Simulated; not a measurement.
# Ionisation energy and size from Lu³⁺ to Hg³⁺

How do ionisation energy and radius run along this set of elements? Each needs two runs, the species and its ion; the difference of their energies is the Δ-SCF value.

Method: scalar-relativistic Kohn-Sham, PBE, spin-polarised, spherical densities, finite nucleus; open shells are filled with parallel spins first. Code: a radial shooting solver on a logarithmic mesh, Libxc functionals.

**The experiment to reproduce.**

From NIST Atomic Spectra Database: ionisation energy of Hg³⁺ 48.55 ± 0.15 eV.

How close the calculation comes is told below.

**1. The system**

```
species : Lu³⁺, Hf³⁺, Ta³⁺, W³⁺, Re³⁺, Os³⁺, Ir³⁺, Pt³⁺, Au³⁺, Hg³⁺
runs    : 20, each species and its next ion
```

In the logs a row gives level, spin channel, occupation and eigenvalue; Etot, Ekin, Encl (electron-nucleus), Eh (Hartree) and Exc are energies, all in hartree; err is the last residual, it the number of iterations.

**2. Lu³⁺, [Xe] 4f14**

Input:

```text
Z 71
configuration [Xe] 4f14
relativity scalar-relativistic
functional pbe,pbe
spin polarised
nucleus finite rms 5.37 fm
c 137.035999084
```

Log:

```text
1s      1   1.0000       -2324.47746725
2s      1   1.0000        -396.51624864
2p      1   3.0000        -349.01249963
3s      1   1.0000         -90.61268059
3p      1   3.0000         -76.35129684
3d      1   5.0000         -59.21386596
4s      1   1.0000         -18.81955412
4p      1   3.0000         -14.13965511
4d      1   5.0000          -8.03047662
4f      1   7.0000          -1.33062153
5s      1   1.0000          -3.22223346
5p      1   3.0000          -2.13013215
1s      2   1.0000       -2324.47746725
2s      2   1.0000        -396.51624864
2p      2   3.0000        -349.01249963
3s      2   1.0000         -90.61268059
3p      2   3.0000         -76.35129684
3d      2   5.0000         -59.21386596
4s      2   1.0000         -18.81955412
4p      2   3.0000         -14.13965511
4d      2   5.0000          -8.03047662
4f      2   7.0000          -1.33062153
5s      2   1.0000          -3.22223346
5p      2   3.0000          -2.13013215
Etot -14559.978787041442
Ekin 15904.823721573219
Encl -35809.41208838678
Eh 5644.078361316941
Exc -299.46878154482187
err 7.117575972025097e-09
it 16
```

The top filled level is 4f, -36.208 eV.

From the orbitals of this run (lengths in bohr):

```tsv
level	occupation	energy (eV)	<r>	outermost maximum (interpolated)	90 % within	nodes
3p	6	-2077.6	0.2123	0.193	0.317	1
3d	10	-1611.3	0.1925	0.157	0.299	0
4s	2	-512.11	0.4780	0.446	0.687	3
4p	6	-384.76	0.5079	0.467	0.739	2
4d	10	-218.52	0.5477	0.481	0.823	1
5s	2	-87.681	1.166	1.04	1.68	4
5p	6	-57.964	1.370	1.19	2.01	3
4f	14	-36.208	0.7164	0.469	1.23	0
```

Radial density 4πr²ρ:

```tsv
r (bohr)	4πr²ρ (e/bohr)
0.000709	3.702
0.00107	7.167
0.00163	13.50
0.00247	24.38
0.00374	41.39
0.00567	64.02
0.00860	86.33
0.0130	96.42
0.0198	89.25
0.0300	88.22
0.0454	117.0
0.0694	124.8
0.105	98.63
0.159	116.5
0.242	78.30
0.366	61.41
0.555	57.68
0.842	23.25
1.28	11.32
1.93	2.793
2.93	0.1704
```

**3. Lu⁴⁺, [Xe] 4f13**

Input: that of step 2 with these lines changed.

```diff
@@ -1,3 +1,3 @@
 Z 71
-configuration [Xe] 4f14
+configuration [Xe] 4f13
 relativity scalar-relativistic
```

Log:

```text
1s      1   1.0000       -2325.28149107
2s      1   1.0000        -397.34379483
2p      1   3.0000        -349.83696852
3s      1   1.0000         -91.47897561
3p      1   3.0000         -77.21706903
3d      1   5.0000         -60.07482082
4s      1   1.0000         -19.67739180
4p      1   3.0000         -14.99016037
4d      1   5.0000          -8.87044153
4f      1   7.0000          -2.13107869
5s      1   1.0000          -3.89060239
5p      1   3.0000          -2.74914175
1s      2   1.0000       -2325.28149339
2s      2   1.0000        -397.34327508
2p      2   3.0000        -349.83658238
3s      2   1.0000         -91.46027997
3p      2   3.0000         -77.19832802
3d      2   5.0000         -60.06055858
4s      2   1.0000         -19.64062660
4p      2   3.0000         -14.95423758
4d      2   5.0000          -8.83532535
4f      2   6.0000          -2.09883341
5s      2   1.0000          -3.87510046
5p      2   3.0000          -2.73801486
Etot -14558.269973476006
Ekin 15903.380155391766
Encl -35752.78599197198
Eh 5589.696247800721
Exc -298.56038469651594
err 5.051595348086591e-09
it 16
```

Ionisation energy of Lu³⁺: 46.499 eV.

**4. Hf³⁺, [Xe] 4f14 5d1**

Input:

```text
Z 72
configuration [Xe] 4f14 5d1
relativity scalar-relativistic
functional pbe,pbe
spin polarised
nucleus finite rms 5.347 fm
c 137.035999084
```

Log:

```text
1s      1   1.0000       -2399.46799469
2s      1   1.0000        -411.21335445
2p      1   3.0000        -361.27091482
3s      1   1.0000         -94.47055108
3p      1   3.0000         -79.54370467
3d      1   5.0000         -61.85657091
4s      1   1.0000         -19.83356868
4p      1   3.0000         -14.93558288
4d      1   5.0000          -8.60016225
4f      1   7.0000          -1.62396077
5s      1   1.0000          -3.47101335
5p      1   3.0000          -2.30845466
5d      1   1.0000          -1.01147198
1s      2   1.0000       -2399.46811524
2s      2   1.0000        -411.21185766
2p      2   3.0000        -361.26975650
3s      2   1.0000         -94.47045756
3p      2   3.0000         -79.54354313
3d      2   5.0000         -61.85582431
4s      2   1.0000         -19.83273675
4p      2   3.0000         -14.93484820
4d      2   5.0000          -8.59917816
4f      2   7.0000          -1.61985114
5s      2   1.0000          -3.45385828
5p      2   3.0000          -2.28440129
5d      2   0.0000          -0.97884736
Etot -15074.554021822987
Ekin 16511.551194623346
Encl -37114.93236792915
Eh 5835.686626983801
Exc -306.85947550098456
err 8.423751471390625e-09
it 17
```

5d up is the highest filled level (-27.524 eV).

**5. Hf⁴⁺, [Xe] 4f14**

Input: that of step 4 with these lines changed.

```diff
@@ -1,3 +1,3 @@
 Z 72
-configuration [Xe] 4f14 5d1
+configuration [Xe] 4f14
 relativity scalar-relativistic
```

Log:

```text
1s      1   1.0000       -2399.97969771
2s      1   1.0000        -411.72616474
2p      1   3.0000        -361.78408878
3s      1   1.0000         -94.97802972
3p      1   3.0000         -80.05120310
3d      1   5.0000         -62.36471857
4s      1   1.0000         -20.34054772
4p      1   3.0000         -15.44306731
4d      1   5.0000          -9.10817396
4f      1   7.0000          -2.12853766
5s      1   1.0000          -3.96305869
5p      1   3.0000          -2.78222472
1s      2   1.0000       -2399.97969771
2s      2   1.0000        -411.72616474
2p      2   3.0000        -361.78408878
3s      2   1.0000         -94.97802972
3p      2   3.0000         -80.05120310
3d      2   5.0000         -62.36471857
4s      2   1.0000         -20.34054772
4p      2   3.0000         -15.44306731
4d      2   5.0000          -9.10817396
4f      2   7.0000          -2.12853766
5s      2   1.0000          -3.96305869
5p      2   3.0000          -2.78222472
Etot -15073.338744728131
Ekin 16510.394417583208
Encl -37078.21255625095
Eh 5800.9169684594035
Exc -306.4375745197965
err 4.05246519954423e-09
it 16
```

E(Hf⁴⁺) − E(Hf³⁺) = 33.069 eV.

**6. Ta³⁺, [Xe] 4f14 5d2**

Input:

```text
Z 73
configuration [Xe] 4f14 5d2
relativity scalar-relativistic
functional pbe,pbe
spin polarised
nucleus finite rms 5.3507 fm
c 137.035999084
```

Log:

```text
1s      1   1.0000       -2475.98331444
2s      1   1.0000        -426.28474468
2p      1   3.0000        -373.78177016
3s      1   1.0000         -98.45141911
3p      1   3.0000         -82.82821536
3d      1   5.0000         -64.57622912
4s      1   1.0000         -20.89549500
4p      1   3.0000         -15.76909066
4d      1   5.0000          -9.20081670
4f      1   7.0000          -1.94431266
5s      1   1.0000          -3.72636399
5p      1   3.0000          -2.48834022
5d      1   2.0000          -1.09722416
1s      2   1.0000       -2475.98352927
2s      2   1.0000        -426.28135019
2p      2   3.0000        -373.77911557
3s      2   1.0000         -98.45084040
3p      2   3.0000         -82.82748153
3d      2   5.0000         -64.57426524
4s      2   1.0000         -20.89301818
4p      2   3.0000         -15.76684551
4d      2   5.0000          -9.19803087
4f      2   7.0000          -1.93619530
5s      2   1.0000          -3.69109746
5p      2   3.0000          -2.44013253
5d      2   0.0000          -1.03493335
Etot -15600.586279916306
Ekin 17135.01725701883
Encl -38451.97049426279
Eh 6030.713184580081
Exc -314.34622725243037
err 6.522088722728201e-09
it 17
```

5d up is the highest filled level (-29.857 eV).

**7. Ta⁴⁺, [Xe] 4f14 5d1**

Input: that of step 6 with these lines changed.

```diff
@@ -1,3 +1,3 @@
 Z 73
-configuration [Xe] 4f14 5d2
+configuration [Xe] 4f14 5d1
 relativity scalar-relativistic
```

Log:

```text
1s      1   1.0000       -2476.50942512
2s      1   1.0000        -426.81213995
2p      1   3.0000        -374.30947175
3s      1   1.0000         -98.97405062
3p      1   3.0000         -83.35085214
3d      1   5.0000         -65.09947010
4s      1   1.0000         -21.41689834
4p      1   3.0000         -16.29080642
4d      1   5.0000          -9.72279582
4f      1   7.0000          -2.46324463
5s      1   1.0000          -4.23126882
5p      1   3.0000          -2.97600033
5d      1   1.0000          -1.52832210
1s      2   1.0000       -2476.50954032
2s      2   1.0000        -426.81018085
2p      2   3.0000        -374.30793628
3s      2   1.0000         -98.97369639
3p      2   3.0000         -83.35040779
3d      2   5.0000         -65.09832185
4s      2   1.0000         -21.41543786
4p      2   3.0000         -16.28947264
4d      2   5.0000          -9.72112941
4f      2   7.0000          -2.45850839
5s      2   1.0000          -4.21066437
5p      2   3.0000          -2.94839500
5d      2   0.0000          -1.49332366
Etot -15599.276625294639
Ekin 17133.768355416043
Encl -38413.68652545157
Eh 5994.522088476433
Exc -313.8805437355421
err 1.1694261352825733e-08
it 16
```

Ionisation energy of Ta³⁺: 35.638 eV.

**8. W³⁺, [Xe] 4f14 5d3**

Input:

```text
Z 74
configuration [Xe] 4f14 5d3
relativity scalar-relativistic
functional pbe,pbe
spin polarised
nucleus finite rms 5.3658 fm
c 137.035999084
```

Log:

```text
1s      1   1.0000       -2554.04757749
2s      1   1.0000        -441.73504646
2p      1   3.0000        -386.54340917
3s      1   1.0000        -102.55388831
3p      1   3.0000         -86.20183180
3d      1   5.0000         -67.36944622
4s      1   1.0000         -22.00196029
4p      1   3.0000         -16.63635454
4d      1   5.0000          -9.82868639
4f      1   7.0000          -2.28878448
5s      1   1.0000          -3.98703492
5p      1   3.0000          -2.66896768
5d      1   3.0000          -1.18031153
1s      2   1.0000       -2554.04786207
2s      2   1.0000        -441.72934054
2p      2   3.0000        -386.53890793
3s      2   1.0000        -102.55252165
3p      2   3.0000         -86.20020363
3d      2   5.0000         -67.36585629
4s      2   1.0000         -21.99722455
4p      2   3.0000         -16.63201681
4d      2   5.0000          -9.82346539
4f      2   7.0000          -2.27660411
5s      2   1.0000          -3.93267256
5p      2   3.0000          -2.59634540
5d      2   0.0000          -1.08960743
Etot -16138.219311940831
Ekin 17775.66551328137
Encl -39821.381523955504
Eh 6229.431650891356
Exc -321.93495215805245
err 5.287307581741695e-09
it 17
```

The top filled level is 5d up, -32.118 eV.

**9. W⁴⁺, [Xe] 4f14 5d2**

Input: that of step 8 with these lines changed.

```diff
@@ -1,3 +1,3 @@
 Z 74
-configuration [Xe] 4f14 5d3
+configuration [Xe] 4f14 5d2
 relativity scalar-relativistic
```

Log:

```text
1s      1   1.0000       -2554.58802856
2s      1   1.0000        -442.27686670
2p      1   3.0000        -387.08549850
3s      1   1.0000        -103.09130687
3p      1   3.0000         -86.73924447
3d      1   5.0000         -67.90743551
4s      1   1.0000         -22.53757604
4p      1   3.0000         -17.17213947
4d      1   5.0000         -10.36455115
4f      1   7.0000          -2.82194027
5s      1   1.0000          -4.50507669
5p      1   3.0000          -3.17069086
5d      1   2.0000          -1.62842582
1s      2   1.0000       -2554.58823151
2s      2   1.0000        -442.27255074
2p      2   3.0000        -387.08208904
3s      2   1.0000        -103.09025056
3p      2   3.0000         -86.73798954
3d      2   5.0000         -67.90470400
4s      2   1.0000         -22.53396528
4p      2   3.0000         -17.16881677
4d      2   5.0000         -10.36052647
4f      2   7.0000          -2.81265057
5s      2   1.0000          -4.46360303
5p      2   3.0000          -3.11608021
5d      2   0.0000          -1.56132232
Etot -16136.818068097611
Ekin 17774.32645141688
Encl -39781.509250551324
Eh 6191.793533089838
Exc -321.4288020530049
err 1.3166334248131535e-08
it 16
```

Ionisation energy of W³⁺: 38.130 eV.

**10. Re³⁺, [Xe] 4f14 5d4**

Input:

```text
Z 75
configuration [Xe] 4f14 5d4
relativity scalar-relativistic
functional pbe,pbe
spin polarised
nucleus finite rms 5.3698 fm
c 137.035999084
```

Log:

```text
1s      1   1.0000       -2633.69088030
2s      1   1.0000        -457.57073504
2p      1   3.0000        -399.55512275
3s      1   1.0000        -106.77777910
3p      1   3.0000         -89.66255892
3d      1   5.0000         -70.23380927
4s      1   1.0000         -23.15084512
4p      1   3.0000         -17.53475371
4d      1   5.0000         -10.48119891
4f      1   7.0000          -2.65532710
5s      1   1.0000          -4.25251912
5p      1   3.0000          -2.85013057
5d      1   4.0000          -1.26103127
1s      2   1.0000       -2633.69121283
2s      2   1.0000        -457.56229585
2p      2   3.0000        -399.54841611
3s      2   1.0000        -106.77536795
3p      2   3.0000         -89.65976073
3d      2   5.0000         -70.22821643
4s      2   1.0000         -23.14334330
4p      2   3.0000         -17.52784527
4d      2   5.0000         -10.47300845
4f      2   7.0000          -2.63893140
5s      2   1.0000          -4.17808128
5p      2   3.0000          -2.75267395
5d      2   0.0000          -1.14277631
Etot -16687.61269529298
Ekin 18434.01044680921
Encl -41224.045889696055
Eh 6432.053095266617
Exc -329.63034767275235
err 6.724699024574911e-09
it 17
```

Highest occupied level: 5d up at -34.314 eV.

**11. Re⁴⁺, [Xe] 4f14 5d3**

Input: that of step 10 with these lines changed.

```diff
@@ -1,3 +1,3 @@
 Z 75
-configuration [Xe] 4f14 5d4
+configuration [Xe] 4f14 5d3
 relativity scalar-relativistic
```

Log:

```text
1s      1   1.0000       -2634.24575063
2s      1   1.0000        -458.12701286
2p      1   3.0000        -400.11164510
3s      1   1.0000        -107.32988281
3p      1   3.0000         -90.21464752
3d      1   5.0000         -70.78645873
4s      1   1.0000         -23.70068037
4p      1   3.0000         -18.08464894
4d      1   5.0000         -11.03104493
4f      1   7.0000          -3.20275218
5s      1   1.0000          -4.78400065
5p      1   3.0000          -3.36602570
5d      1   3.0000          -1.72590250
1s      2   1.0000       -2634.24601583
2s      2   1.0000        -458.11993130
2p      2   3.0000        -400.10601212
3s      2   1.0000        -107.32783867
3p      2   3.0000         -90.21227776
3d      2   5.0000         -70.78175132
4s      2   1.0000         -23.69436642
4p      2   3.0000         -18.07881480
4d      2   5.0000         -11.02409225
4f      2   7.0000          -3.18890826
5s      2   1.0000          -4.72117729
5p      2   3.0000          -3.28467085
5d      2   0.0000          -1.62823749
Etot -16686.122373856982
Ekin 18432.583414750006
Encl -41182.55106793261
Eh 6392.931341395457
Exc -329.08606206983495
err 1.2054971399260258e-08
it 16
```

E(Re⁴⁺) − E(Re³⁺) = 40.554 eV.

**12. Os³⁺, [Xe] 4f14 5d5**

Input:

```text
Z 76
configuration [Xe] 4f14 5d5
relativity scalar-relativistic
functional pbe,pbe
spin polarised
nucleus finite rms 5.4126 fm
c 137.035999084
```

Log:

```text
1s      1   1.0000       -2714.91962681
2s      1   1.0000        -473.79565154
2p      1   3.0000        -412.81701634
3s      1   1.0000        -111.12288969
3p      1   3.0000         -93.20914533
3d      1   5.0000         -73.16762455
4s      1   1.0000         -24.34068028
4p      1   3.0000         -18.46250297
4d      1   5.0000         -11.15658571
4f      1   7.0000          -3.04246817
5s      1   1.0000          -4.52266570
5p      1   3.0000          -3.03186684
5d      1   5.0000          -1.33984506
1s      2   1.0000       -2714.91998775
2s      2   1.0000        -473.78405413
2p      2   3.0000        -412.80774090
3s      2   1.0000        -111.11920276
3p      2   3.0000         -93.20492717
3d      2   5.0000         -73.15967017
4s      2   1.0000         -24.32996767
4p      2   3.0000         -18.45260671
4d      2   5.0000         -11.14495063
4f      2   7.0000          -3.02165219
5s      2   1.0000          -4.42723097
5p      2   3.0000          -2.90908436
5d      2   0.0000          -1.19454174
Etot -17248.86984671543
Ekin 19110.286146451035
Encl -42660.46244897749
Eh 6638.741967454992
Exc -337.43551164397115
err 1.2772403289755586e-08
it 16
```

Highest occupied level: 5d up at -36.459 eV.

**13. Os⁴⁺, [Xe] 4f14 5d4**

Input: that of step 12 with these lines changed.

```diff
@@ -1,3 +1,3 @@
 Z 76
-configuration [Xe] 4f14 5d5
+configuration [Xe] 4f14 5d4
 relativity scalar-relativistic
```

Log:

```text
1s      1   1.0000       -2715.48899570
2s      1   1.0000        -474.36644295
2p      1   3.0000        -413.38803543
3s      1   1.0000        -111.68964929
3p      1   3.0000         -93.77588164
3d      1   5.0000         -73.73491362
4s      1   1.0000         -24.90478221
4p      1   3.0000         -19.02657856
4d      1   5.0000         -11.72051968
4f      1   7.0000          -3.60423013
5s      1   1.0000          -5.06784036
5p      1   3.0000          -3.56201398
5d      1   4.0000          -1.82110438
1s      2   1.0000       -2715.48930048
2s      2   1.0000        -474.35617981
2p      2   3.0000        -413.37982166
3s      2   1.0000        -111.68636787
3p      2   3.0000         -93.77212928
3d      2   5.0000         -73.72786230
4s      2   1.0000         -24.89529361
4p      2   3.0000         -19.01778978
4d      2   5.0000         -11.71014308
4f      2   7.0000          -3.58572094
5s      2   1.0000          -4.98306475
5p      2   3.0000          -3.45389214
5d      2   0.0000          -1.69398793
Etot -17247.292542551924
Ekin 19108.77312866922
Encl -42617.31062910288
Eh 6598.099759207028
Exc -336.8548013252899
err 1.0338061933445992e-08
it 16
```

Ionisation energy of Os³⁺: 42.921 eV.

**14. Ir³⁺, [Xe] 4f14 5d6**

Input:

```text
Z 77
configuration [Xe] 4f14 5d6
relativity scalar-relativistic
functional pbe,pbe
spin polarised
nucleus finite rms 5.4032 fm
c 137.035999084
```

Log:

```text
1s      1   1.0000       -2797.80537728
2s      1   1.0000        -490.42988843
2p      1   3.0000        -426.33774727
3s      1   1.0000        -115.60067874
3p      1   3.0000         -96.85001805
3d      1   5.0000         -76.17808770
4s      1   1.0000         -25.57837088
4p      1   3.0000         -19.42582234
4d      1   5.0000         -11.86062908
4f      1   7.0000          -3.45455808
5s      1   1.0000          -4.78892570
5p      1   3.0000          -3.20140360
5d      1   5.0000          -1.40127597
1s      2   1.0000       -2797.80561792
2s      2   1.0000        -490.41975848
2p      2   3.0000        -426.32959724
3s      2   1.0000        -115.59720273
3p      2   3.0000         -96.84607881
3d      2   5.0000         -76.17095742
4s      2   1.0000         -25.56878773
4p      2   3.0000         -19.41696124
4d      2   5.0000         -11.85028912
4f      2   7.0000          -3.43770123
5s      2   1.0000          -4.71196074
5p      2   3.0000          -3.10385320
5d      2   1.0000          -1.28893791
Etot -17822.0871783856
Ekin 19805.22619598542
Encl -44131.07171420609
Eh 6848.952522318537
Exc -345.19418248346346
err 1.17426563383126e-08
it 16
```

Highest occupied level: 5d down at -35.074 eV.

**15. Ir⁴⁺, [Xe] 4f14 5d5**

Input: that of step 14 with these lines changed.

```diff
@@ -1,3 +1,3 @@
 Z 77
-configuration [Xe] 4f14 5d6
+configuration [Xe] 4f14 5d5
 relativity scalar-relativistic
```

Log:

```text
1s      1   1.0000       -2798.37856331
2s      1   1.0000        -491.00734122
2p      1   3.0000        -426.91490325
3s      1   1.0000        -116.17267999
3p      1   3.0000         -97.42210427
3d      1   5.0000         -76.75150654
4s      1   1.0000         -26.14940370
4p      1   3.0000         -19.99665375
4d      1   5.0000         -12.43168028
4f      1   7.0000          -4.02524864
5s      1   1.0000          -5.35666127
5p      1   3.0000          -3.75875489
5d      1   5.0000          -1.91446001
1s      2   1.0000       -2798.37888753
2s      2   1.0000        -490.99347781
2p      2   3.0000        -426.90374693
3s      2   1.0000        -116.16793350
3p      2   3.0000         -97.41672367
3d      2   5.0000         -76.74175878
4s      2   1.0000         -26.13631971
4p      2   3.0000         -19.98451735
4d      2   5.0000         -12.41743167
4f      2   7.0000          -4.00190120
5s      2   1.0000          -5.24930126
5p      2   3.0000          -3.62367482
5d      2   0.0000          -1.75860870
Etot -17820.565987272734
Ekin 19803.788817176992
Encl -44087.06101060825
Eh 6807.4451229123715
Exc -344.73891675384095
err 9.49072294221045e-09
it 16
```

Ionisation energy of Ir³⁺: 41.394 eV.

(Part 1 of 2 ends here.)

Time and hardware: 20 timed runs behind this took 0.29 to 0.33 s of wall time each (median 0.3 s), on one thread (processor not recorded).
